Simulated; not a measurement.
# SiC: Cu on a Si site, part 2 of 4

Aim: put Cu on a Si site into a supercell of SiC, relax it, and see where its spin, its levels and any extra charge sit.

DFT PBE, scalar-relativistic, plane waves, PAW.

**4. The neutral defect**

input.yaml

```yaml
crystal:
  lattice:
    - [-4.614, 2.663894, 5.048]
    - [4.614, -2.663894, 5.048]
    - [4.614, 7.991682, -5.048]
  atoms:
    - { symbol: Cu, position: [0.8365665751, 0.1698693143, -0.0004123051], spin: 0.55 }
    - { symbol: Si, position: [0.3348106882, 0.6676201553, -0.0004141446] }
    - { symbol: Si, position: [0.1693575736, 0.0022245161, 0.1662603861] }
    - { symbol: Si, position: [0.6699622832, 0.5026174813, 0.1671325697] }
    - { symbol: Si, position: [0.5022476616, 0.8361294351, 0.3334084827] }
    - { symbol: Si, position: [0.0020764398, 0.3369128344, 0.3332778262] }
    - { symbol: Si, position: [0.8352645715, 0.6692303868, 0.499831054] }
    - { symbol: Si, position: [0.3349853868, 0.1689523634, 0.4993186107] }
    - { symbol: Si, position: [0.1684008463, 0.5022967646, 0.6657449437] }
    - { symbol: Si, position: [0.6683742729, 0.0032039429, 0.6658298046] }
    - { symbol: Si, position: [0.5023910549, 0.3350468193, 0.8320117743] }
    - { symbol: Si, position: [0.0026689798, 0.8355682236, 0.8329332698] }
    - { symbol: Si, position: [0.4172723171, 0.0853027101, -0.0004123611] }
    - { symbol: Si, position: [0.9177188235, 0.5865038175, -0.0004145221] }
    - { symbol: Si, position: [0.7515025641, 0.9183575464, 0.1668059923] }
    - { symbol: Si, position: [0.2530013288, 0.4189832521, 0.1673523698] }
    - { symbol: Si, position: [0.0852442204, 0.7523034926, 0.3328894746] }
    - { symbol: Si, position: [0.5853904441, 0.2524180964, 0.3332518764] }
    - { symbol: Si, position: [0.4186562437, 0.5857200401, 0.4998017586] }
    - { symbol: Si, position: [0.9184460403, 0.0855191346, 0.4993274657] }
    - { symbol: Si, position: [0.7519004287, 0.4190204642, 0.6662543777] }
    - { symbol: Si, position: [0.2516853052, 0.9186611264, 0.6658545737] }
    - { symbol: Si, position: [0.0852242267, 0.2512073754, 0.8317636404] }
    - { symbol: Si, position: [0.5842903963, 0.7511590274, 0.8323498602] }
    - { symbol: C, position: [0.0344311017, 0.367808748, -0.0004424543], spin: 0.22 }
    - { symbol: C, position: [0.5229085605, 0.8565768077, -0.0004201675] }
    - { symbol: C, position: [0.3567142567, 0.1899787253, 0.1670902546] }
    - { symbol: C, position: [0.8564629491, 0.6896047204, 0.1664040815] }
    - { symbol: C, position: [0.689109487, 0.0236717228, 0.3334204738] }
    - { symbol: C, position: [0.1900367941, 0.5239076831, 0.3334101672] }
    - { symbol: C, position: [0.0228423223, 0.856810415, 0.4993749537] }
    - { symbol: C, position: [0.5230282077, 0.3569796957, 0.4997461922] }
    - { symbol: C, position: [0.3552711214, 0.68979433, 0.6657432791] }
    - { symbol: C, position: [0.8562119106, 0.1901019004, 0.665703654] }
    - { symbol: C, position: [0.689614308, 0.5227976512, 0.8327598481] }
    - { symbol: C, position: [0.1892083179, 0.0224517594, 0.8320437851] }
    - { symbol: C, position: [0.5926322689, 0.2793335266, -0.0004310444], spin: 0.22 }
    - { symbol: C, position: [0.1070345034, 0.774341799, -0.000407272] }
    - { symbol: C, position: [0.9458199094, 0.1030359873, 0.1763297587], spin: 0.22 }
    - { symbol: C, position: [0.4409847977, 0.6082652122, 0.1674183959], spin: 0.05 }
    - { symbol: C, position: [0.2738618469, 0.9395550941, 0.3335078451] }
    - { symbol: C, position: [0.7733044233, 0.4403773604, 0.3335738253] }
    - { symbol: C, position: [0.6061338208, 0.7728340677, 0.4989586809] }
    - { symbol: C, position: [0.106746277, 0.2734637258, 0.500184435] }
    - { symbol: C, position: [0.9399353595, 0.6056692753, 0.6656706014] }
    - { symbol: C, position: [0.4392893792, 0.1063491406, 0.6655725511] }
    - { symbol: C, position: [0.2731463949, 0.4404160087, 0.8317356379], spin: 0.05 }
    - { symbol: C, position: [0.7690531045, 0.9263324181, 0.8228068676], spin: 0.22 }
magnetization:
  spin_polarized: true
basis:
  ecutwfc: 420
  fft_grid_basis: typed
kpoints:
  mp_grid: { grid: [2, 2, 2] }
hamiltonian:
  xc: pbe
  pseudopotentials: { kind: paw }
scf:
  occupations: { method: gaussian, width: 0.05 }
output:
  forces: true
  stress: false
  eigenvalues: true
  bader: true
  write_density: true
  volumetric_format: npy
  populations: true
```

Run with:

```
dft run input.yaml --threads 4 --pin off --max-ram 10240MiB --backend cpu --events-out ev --progress --plain --runs-dir out
```

The program printed:

```text
Warning: RAYON_NUM_THREADS=4 ignored (pool sized by the plan → 4); use --threads N
Engine: dft, x86_64-unknown-linux-gnu
Pseudopotentials: kind: paw
Pseudopotential: Cu, paw, valence charge 19, recommended cutoff 420 eV (normal), Cu.paw
Pseudopotential: Si, paw, valence charge 4, recommended cutoff 420 eV (normal), Si.paw
Pseudopotential: C, paw, valence charge 4, recommended cutoff 420 eV (normal), C.paw
Functional definition: PBE
  parameter kappa = 0.804
  parameter beta = 0.06672455060314922
  exchange = pbe_x(kappa = kappa, mu = beta*pi^2/3)
  correlation = pbe_c(beta = beta)
Crystal: 48 atoms, lattice volume = 496.368 Å³
Basis set: ecut = 420 eV, 9659 PW (Γ), exchange–correlation on 100×100×144 points (8 copies of the dense FFT grid, shifted against one another)
Bands: 153, of which v1, the nominal top of the filled ones, is band 104 counted from 1 (103 counted from 0)
Symmetry: 1 space group operations
Space group: P1 (ITA 1), of the structure as read, at distance tolerance 7.9e-5 Å
Magnetic group: BNS 1.1 (UNI 1), of the structure as read, at distance tolerance 7.9e-5 Å
k-points: 8
Non-local potential: Cu, projectors of the file, l = 0: 3, l = 1: 2, l = 2: 3, l = 3: 1
Non-local potential: Si, projectors of the file, l = 0: 2, l = 1: 2, l = 2: 2
Non-local potential: C, projectors of the file, l = 0: 2, l = 1: 2, l = 2: 1
PAW form: soft (Blöchl's): semilocal exchange-correlation on the pseudo side does not see the compensation charge
PAW one-centre angular grid: Cu, 590 points (default); XC on 64 Gauss nodes
PAW one-centre angular grid: Si, 110 points (default); XC on 64 Gauss nodes
PAW one-centre angular grid: C, 110 points (default); XC on 64 Gauss nodes
Initial density: superposition of atomic densities (chi_scale 0.1, normalization cell)
Starting moments: Σ|m| = 1.53 μB on 7 of 48 sites
Initial wavefunctions: pseudopotential atomic-orbital guess
Functional: x = pbe(κ = 0.804, μ = 0.2195149727645171), c = pbe(β = 0.06672455060314922)
SCF iter   1: F=—  HF=-27327.770271 eV  |F-HF|=—  |Δ(HF+E_count)|=         —  Δρ=1.43e-1 (↑9.37e-2 ↓1.43e-1)  dr2=2.82e2  dr2_m=4.89e0  M=2.777 μB ∫|m|=2.783 μB  β_m=0.30  ethr=3.10e-3  ⟨swp⟩=6.0  Hψ=10925  notcnv=0  defer=184
preconditioner: auto → Kerker (q_TF=auto, 2.358 Å⁻¹)  [metal: Δε(μ)=0.052 eV  Ē_g=12.532 eV  σ=0.050 eV  W_gap=0.47  n_scr=102 (ndim 8)  ℏωp=23.5 eV  f_vac=0.000  D(μ)=9.16/eV (n_scr^D=40)]
spin=Collinear: Kerker preconditioning applied to the charge; magnetization (m = ρ↑ − ρ↓) channel mixes plain (no charge-response kernel on spin).
SCF iter   2: F=—  HF=-27298.597923 eV  |F-HF|=—  |Δ(HF+E_count)|=    2.92e1  Δρ=7.87e-2 (↑5.44e-2 ↓7.87e-2)  dr2=7.09e1  dr2_m=1.72e0  M=2.013 μB ∫|m|=2.016 μB  β_m=0.30  ethr=3.10e-3  ⟨swp⟩=4.0  Hψ=7605  notcnv=0  defer=678
SCF iter   3: F=—  HF=-27282.372085 eV  |F-HF|=—  |Δ(HF+E_count)|=    1.62e1  Δρ=4.43e-2 (↑3.24e-2 ↓4.43e-2)  dr2=3.06e1  dr2_m=8.52e-1  M=2.999 μB ∫|m|=3.003 μB  β_m=1.00  ethr=3.10e-3  ⟨swp⟩=3.2  Hψ=5204  notcnv=0  defer=674
[... 5 lines left out ...]
spin-set hold released at iteration 7 (site moments contracting): the magnetisation degrees of freedom join the quasi-Newton model from the next iteration; the mixer history was flushed
[... 2 lines left out ...]
spin=Collinear: Resta preconditioning applied to the charge; magnetization (m = ρ↑ − ρ↓) channel mixes plain (no charge-response kernel on spin).
[... 5 lines left out ...]
SCF iter  14: F=—  HF=-27275.709438 eV  |F-HF|=—  |Δ(HF+E_count)|=   3.38e-4  Δρ=1.87e-5 (↑3.60e-6 ↓1.87e-5)  dr2=1.90e-6  dr2_m=2.99e-7  M=2.996 μB ∫|m|=3.046 μB  β_m=0.83  ethr=6.59e-9  ⟨swp⟩=2.0  Hψ=3423  notcnv=0  defer=672
SCF iter  15: F=—  HF=-27275.709438 eV  |F-HF|=—  |Δ(HF+E_count)|=   1.46e-7  Δρ=5.07e-6 (↑1.19e-6 ↓5.07e-6)  dr2=1.30e-7  dr2_m=2.30e-8  M=2.996 μB ∫|m|=3.046 μB  β_m=0.79  ethr=9.16e-10  ⟨swp⟩=2.0  Hψ=2239  notcnv=0  defer=672
SCF iter  16: F=-27275.709438 eV  HF=-27275.709438 eV  |F-HF|=4.21e-9  |Δ(HF+E_count)|=  4.26e-10  Δρ=8.78e-7 (↑4.81e-7 ↓8.78e-7)  dr2=6.92e-9  dr2_m=3.56e-10  M=2.996 μB ∫|m|=3.046 μB  ethr=4.83e-11  ⟨swp⟩=14.6  Hψ=14137  notcnv=0
SCF 1 converged in 16 iterations: F = -27275.709438 eV  dr2 = 6.92e-9
SCF converged after 16 iterations
Magnetization: 2.9956 μB (104.9978 up, 102.0022 down)
Absolute magnetization: 3.0486 μB (∫|ρ↑−ρ↓|, with the PAW one-centre terms)
Spin contamination: 0.0046 ħ² per cell (⟨S²⟩ above its minimum at these occupations)
Per-site moments (μB) at R_I (Å): [(0.5505745113322755, 0.8242453906414847), (0.001295479244696567, 0.777151024609144), (0.005054311046213069, 0.7655414852360949), (0.004911429632016622, 0.7658238159330079), (0.006944036373985669, 0.7739760424009858), (0.0038645355874781227, 0.7656474366586533), (0.0007021989145527104, 0.7759640493398462), (0.0007019780988081799, 0.7759545992273126), (0.006947333853490049, 0.773996183097045), (0.0038641098956099067, 0.765643435113186), (0.004912359330734905, 0.7657880278195967), (0.005055153265366027, 0.7655628360798415), (0.003833979743793821, 0.77031496038297), (0.003837109602753874, 0.7670923485508445), (0.0035651266580305685, 0.7704965049774234), (0.0038180735896824664, 0.7670534053089922), (0.00026298446384251503, 0.7762666550628358), (5.631798512424359e-5, 0.7753921014457683), (-0.0001591846089875872, 0.7760617915457563), (-0.00015920591038084972, 0.7760153690962311), (0.00026307364607997815, 0.7763230390622671), (5.652457435410407e-5, 0.7754549579668366), (0.003816811086268066, 0.7670698361460179), (0.003565854935623642, 0.770511667054032), (0.2170952414893926, 0.7670534053089922), (0.03320129330770755, 0.778049194901609), (0.01576668713713756, 0.7753921014457683), (0.01530061333129222, 0.7755140935460791), (0.013443842818006512, 0.7757780734233881), (0.005251913624587128, 0.7760617915457563), (0.002439360517324521, 0.7765195948588631), (0.002439898601059661, 0.7765020331618551), (0.013433627954148774, 0.7757330588995286), (0.005257122060647214, 0.7760153690962311), (0.015305827973873356, 0.7755865420458555), (0.015794669825558515, 0.7754549579668366), (0.22080862581160743, 0.7657880278195967), (0.031110994335370106, 0.775277816432096), (0.21801740230017963, 0.7655414852360949), (0.05235726551178822, 0.7739760424009858), (0.03321765826938248, 0.7743288771151473), (0.009807424371098666, 0.7755906718539839), (0.032099516936343005, 0.774481385738831), (0.03210926242720494, 0.7744875628232923), (0.03323239925036422, 0.7743551083417313), (0.009815649987184684, 0.7756325808145044), (0.052378720026843684, 0.773996183097045), (0.21806863845832472, 0.7655628360798415)]
Free energy (F): -27275.709438 eV
Harris-Foulkes:  -27275.709438 eV  (|F-HF|=4.21e-9)
Internal energy: -27275.709017 eV  (E = F + TS)
E sigma→0 (E₀):  -27275.709227 eV
Entropy (-TS):   -0.000421 eV (-0.009 meV/atom)
Fermi energy:    10.059085 eV
--- Per-component energies (eV) ---
  E_band       = 192.844336
  E_kinetic    = 3511.220846
  E_local      = -9279.736216  (includes V_loc(G=0)·N_el)
  E_nonlocal   = 1603.641053
  E_hartree    = 3852.039513
  E_xc         = -2565.733896
  E_vxc        = -2692.541867  (∫ρ·V_xc dr)
  E_paw        = -15831.252720  (= ΣΔE_a)
  E_vpaw       = -653.811471  (= ΣTr[D̂ρ^β])
  E_aug_tail   = 0.000552  (compensation charges beyond the density's cutoff)
  E_ewald      = -8565.888148
  E_smearing   = -0.000421  (= −TS)
  E_closure    = 0.000000  (closes the sum)
  Σ components = -27275.709438   (vs F -27275.709438, Δ=0.00e0)
--- Forces (eV/Å), atoms counted from 1 ---
  atom   1  Cu    -0.00355525     0.00086614     0.00924033
  atom   2  Si    -0.00230183    -0.00158600     0.00113755
  atom   3  Si     0.00206579     0.00041037    -0.00020482
  atom   4  Si     0.00372893     0.00131522    -0.00019169
  atom   5  Si     0.00087750     0.00393072     0.00016528
  atom   6  Si     0.00318856     0.00553697     0.00508706
  atom   7  Si     0.00365930     0.00014196     0.00024600
  atom   8  Si     0.00189063    -0.00126070     0.00389175
  atom   9  Si    -0.00248372    -0.00128357    -0.00057939
  atom  10  Si     0.00076806    -0.00373237     0.00588115
  atom  11  Si    -0.00033864    -0.00474669     0.00034770
  atom  12  Si    -0.00123836    -0.00502811     0.00449330
  atom  13  Si     0.00451457    -0.00808799    -0.00568123
  atom  14  Si    -0.00776063     0.00175724    -0.00975363
  atom  15  Si     0.00432991     0.00451620    -0.00568783
  atom  16  Si     0.00615756    -0.00312493    -0.00224072
  atom  17  Si    -0.00412394     0.00217027     0.00083174
  atom  18  Si     0.00219338     0.00987349    -0.00616029
  atom  19  Si    -0.00243754    -0.00072327     0.00548462
  atom  20  Si     0.00066431     0.00334843     0.00306831
  atom  21  Si    -0.00649562     0.00407614     0.00134955
  atom  22  Si    -0.00029424    -0.00212262    -0.00229321
  atom  23  Si     0.00461957    -0.00146022    -0.00573032
  atom  24  Si    -0.00060837    -0.00615805    -0.00758717
  atom  25  C     -0.00154252     0.00171020    -0.00042618
  atom  26  C     -0.00063108     0.00028639    -0.00504028
  atom  27  C     -0.00627981    -0.00631474    -0.00103615
  atom  28  C      0.00286563    -0.00657336     0.00416369
  atom  29  C     -0.00727475    -0.00899399    -0.00231979
  atom  30  C     -0.00114233    -0.00220534     0.00352478
  atom  31  C     -0.00059211     0.00144860     0.00059330
  atom  32  C      0.00061206    -0.00039100     0.00065787
  atom  33  C      0.00242073     0.00549480    -0.00022771
  atom  34  C      0.00301783     0.00400818    -0.00134563
  atom  35  C      0.00348504     0.00144060     0.00617721
  atom  36  C      0.00398728     0.01002439    -0.00236400
  atom  37  C      0.00817872    -0.00197674     0.00013881
  atom  38  C      0.00126564    -0.00146890    -0.00200678
  atom  39  C     -0.00353234     0.00632900     0.00028969
  atom  40  C     -0.00511903     0.00304978     0.00072681
  atom  41  C     -0.00179425    -0.00884145     0.00268563
  atom  42  C     -0.00227175    -0.00393234    -0.00247398
  atom  43  C      0.00183178    -0.00098108     0.00001863
  atom  44  C      0.00114328    -0.00280816     0.00113662
  atom  45  C      0.00437660     0.00369997     0.00148239
  atom  46  C      0.00164108     0.00282114    -0.00010533
  atom  47  C     -0.00283671     0.00202099     0.00254758
  atom  48  C     -0.00883655     0.00353030    -0.00190440
  max |Σ_I F_I| component: 7.65e-6 eV/Å
--- Band table (eV; the first three rows and the last of 16) ---
[... 4 lines left out ...]
--- Löwdin populations: 48 sites ---
  site symbol       q [e]    m [muB]
     0     Cu     17.9652     0.4717
     1     Si      2.9225    -0.0012
     2     Si      2.9327    -0.0028
     3     Si      2.9327    -0.0028
     4     Si      2.9237     0.0105
     5     Si      2.9328    -0.0041
     6     Si      2.9227    -0.0003
     7     Si      2.9228    -0.0003
     8     Si      2.9237     0.0105
     9     Si      2.9328    -0.0041
    10     Si      2.9327    -0.0028
    11     Si      2.9328    -0.0028
    12     Si      2.9294    -0.0040
    13     Si      2.9290    -0.0031
    14     Si      2.9305    -0.0047
    15     Si      2.9305    -0.0035
    16     Si      2.9212    -0.0007
    17     Si      2.9214    -0.0011
    18     Si      2.9224    -0.0016
    19     Si      2.9222    -0.0016
    20     Si      2.9213    -0.0007
    21     Si      2.9214    -0.0011
    22     Si      2.9306    -0.0035
    23     Si      2.9304    -0.0047
    24      C      4.9736     0.4295
    25      C      4.9844     0.0537
    26      C      4.9936     0.0266
    27      C      4.9940     0.0257
    28      C      4.9945     0.0218
    29      C      4.9949     0.0092
    30      C      4.9956     0.0039
    31      C      4.9955     0.0039
    32      C      4.9945     0.0218
    33      C      4.9948     0.0092
    34      C      4.9939     0.0257
    35      C      4.9934     0.0266
    36      C      4.9779     0.4357
    37      C      4.9895     0.0515
    38      C      4.9790     0.4309
    39      C      4.9820     0.0856
    40      C      4.9882     0.0538
    41      C      4.9959     0.0163
    42      C      4.9879     0.0519
    43      C      4.9879     0.0519
    44      C      4.9881     0.0538
    45      C      4.9958     0.0163
    46      C      4.9820     0.0856
    47      C      4.9789     0.4310
  spilling = 0.009549 (of n_electrons = 207.000000)
--- Bader charges: 48 sites ---
  site symbol  charge [e]  shift [e]    m [muB]
     0     Cu      0.6534     0.0032     0.6917
     1     Si      2.7765     0.0152     0.0011
     2     Si      2.7869     0.0161     0.0062
     3     Si      2.7874     0.0156     0.0061
     4     Si      2.7852     0.0163     0.0083
     5     Si      2.7860     0.0156     0.0046
     6     Si      2.7828     0.0150     0.0007
     7     Si      2.7827     0.0150     0.0007
     8     Si      2.7852     0.0163     0.0083
     9     Si      2.7860     0.0156     0.0046
    10     Si      2.7874     0.0156     0.0061
    11     Si      2.7868     0.0161     0.0062
    12     Si      2.7863     0.0154     0.0048
    13     Si      2.7867     0.0158     0.0050
    14     Si      2.7865     0.0154     0.0043
    15     Si      2.7851     0.0158     0.0050
    16     Si      2.7837     0.0150     0.0003
    17     Si      2.7845     0.0154     0.0001
    18     Si      2.7838     0.0150    -0.0003
    19     Si      2.7840     0.0150    -0.0003
    20     Si      2.7835     0.0150     0.0003
    21     Si      2.7844     0.0154     0.0001
    22     Si      2.7851     0.0158     0.0050
    23     Si      2.7864     0.0154     0.0043
    24      C     -2.3332     0.0121     0.3792
    25      C     -2.7513     0.0152     0.0505
    26      C     -2.7754     0.0154     0.0266
    27      C     -2.7764     0.0150     0.0257
    28      C     -2.7759     0.0150     0.0223
    29      C     -2.7814     0.0150     0.0089
    30      C     -2.7802     0.0150     0.0038
    31      C     -2.7801     0.0150     0.0038
    32      C     -2.7759     0.0150     0.0223
    33      C     -2.7812     0.0150     0.0089
    34      C     -2.7763     0.0150     0.0257
    35      C     -2.7751     0.0154     0.0266
    36      C     -2.3326     0.0122     0.3868
    37      C     -2.7611     0.0161     0.0510
    38      C     -2.3346     0.0122     0.3825
    39      C     -2.7427     0.0156     0.0861
    40      C     -2.7595     0.0154     0.0537
    41      C     -2.7789     0.0150     0.0155
    42      C     -2.7595     0.0154     0.0522
    43      C     -2.7595     0.0154     0.0522
    44      C     -2.7594     0.0154     0.0537
    45      C     -2.7787     0.0150     0.0155
    46      C     -2.7426     0.0156     0.0861
    47      C     -2.3345     0.0122     0.3825
  estimated error of the sums over rays = 6.0e-4 e
```

Run time: 3.4 min. Hardware: 4 threads of AMD EPYC 7R43 (Zen 3), shared host; peak memory 2.5 GiB.

Spin density, up less down.

Spin density, up less down in a lattice plane of the grid's cell (edges 7.34 and 7.34 Å, at 1.000 of the third edge), which holds Cu and Si and C.

Values in e/Å³, 12 rows by 12 columns:
```
0.00 0.01 0.01 0.00 0.00 0.01 0.03 0.01 0.00 0.00 0.00 0.00
0.00 0.01 0.01 0.00 0.00 0.00 0.02 0.02 0.00 0.00 0.00 0.00
0.01 0.04 0.01 0.00 0.00 0.00 0.00 0.01 0.00 0.00 0.00 0.00
0.01 0.01 0.00 0.00 0.00 0.00 0.00 0.00 0.00 0.00 0.00 0.00
0.00 0.00 0.00 0.00 0.00 0.00 0.00 0.00 0.00 0.00 0.00 0.00
0.03 0.05 0.02 0.00 0.00 0.00 0.00 0.00 0.00 0.00 0.00 0.00
0.03 0.24 0.05 0.01 0.00 0.00 0.02 0.02 0.00 0.00 0.00 0.02
0.39 0.04 0.02 0.00 0.00 0.02 0.11 0.12 0.07 0.02 0.01 0.08
0.08 0.02 0.00 0.00 0.00 0.03 0.09 0.14 0.25 0.02 0.10 0.03
0.03 0.01 0.00 0.00 0.00 0.01 0.01 0.04 0.05 0.12 1.89 0.20
0.02 0.00 0.00 0.00 0.00 0.00 0.00 0.00 0.02 0.10 0.05 0.06
0.01 0.00 0.00 0.00 0.00 0.00 0.00 0.00 0.00 0.01 0.01 0.01
```
Columns run along the first of these edges and rows up along the second, over one cell in 12 and 12 even steps from the bottom left corner. Atoms in the plane (fractional): Cu at (0.84, 0.17), Si at (0.33, 0.67), Si at (0.42, 0.09), Si at (0.92, 0.59), C at (0.03, 0.37), C at (0.52, 0.86), C at (0.59, 0.28), C at (0.11, 0.77).

> What does the spin density show?

The supercell carries 3.0 μB.
The unpaired spin is localised: about 75 % lies on the atoms within 3.2 Å of the site, which are 40 % of all atoms; mostly on the Cu atom at the site (20 %) and four C atoms 2.0 Å from the site (50 % together).

Density of the defect cell less that of the perfect one in a lattice plane of the grid's cell (edges 7.34 and 7.34 Å, at 1.000 of the third edge), which holds Cu and Si and C.

Ten even steps from ' ' (-0.47 e/Å³) to '@' (48.33 e/Å³):
```
                                                
                                                
                                                
                                                
                                                
                                                
                                                
                                                
                                                
                                                
                                                
                                                
                                                
                                                
                                        ..      
                                      --##==    
                                      ==@@++    
                                      ......    
                                                
                                                
```
Columns run along the first of these edges and rows up along the second, over one cell in 24 and 20 even steps from the bottom left corner. Atoms in the plane (fractional): Cu at (0.84, 0.17), Si at (0.33, 0.67), Si at (0.42, 0.09), Si at (0.92, 0.59), C at (0.03, 0.37), C at (0.52, 0.86), C at (0.59, 0.28), C at (0.11, 0.77).

[end of part 2 of 4]
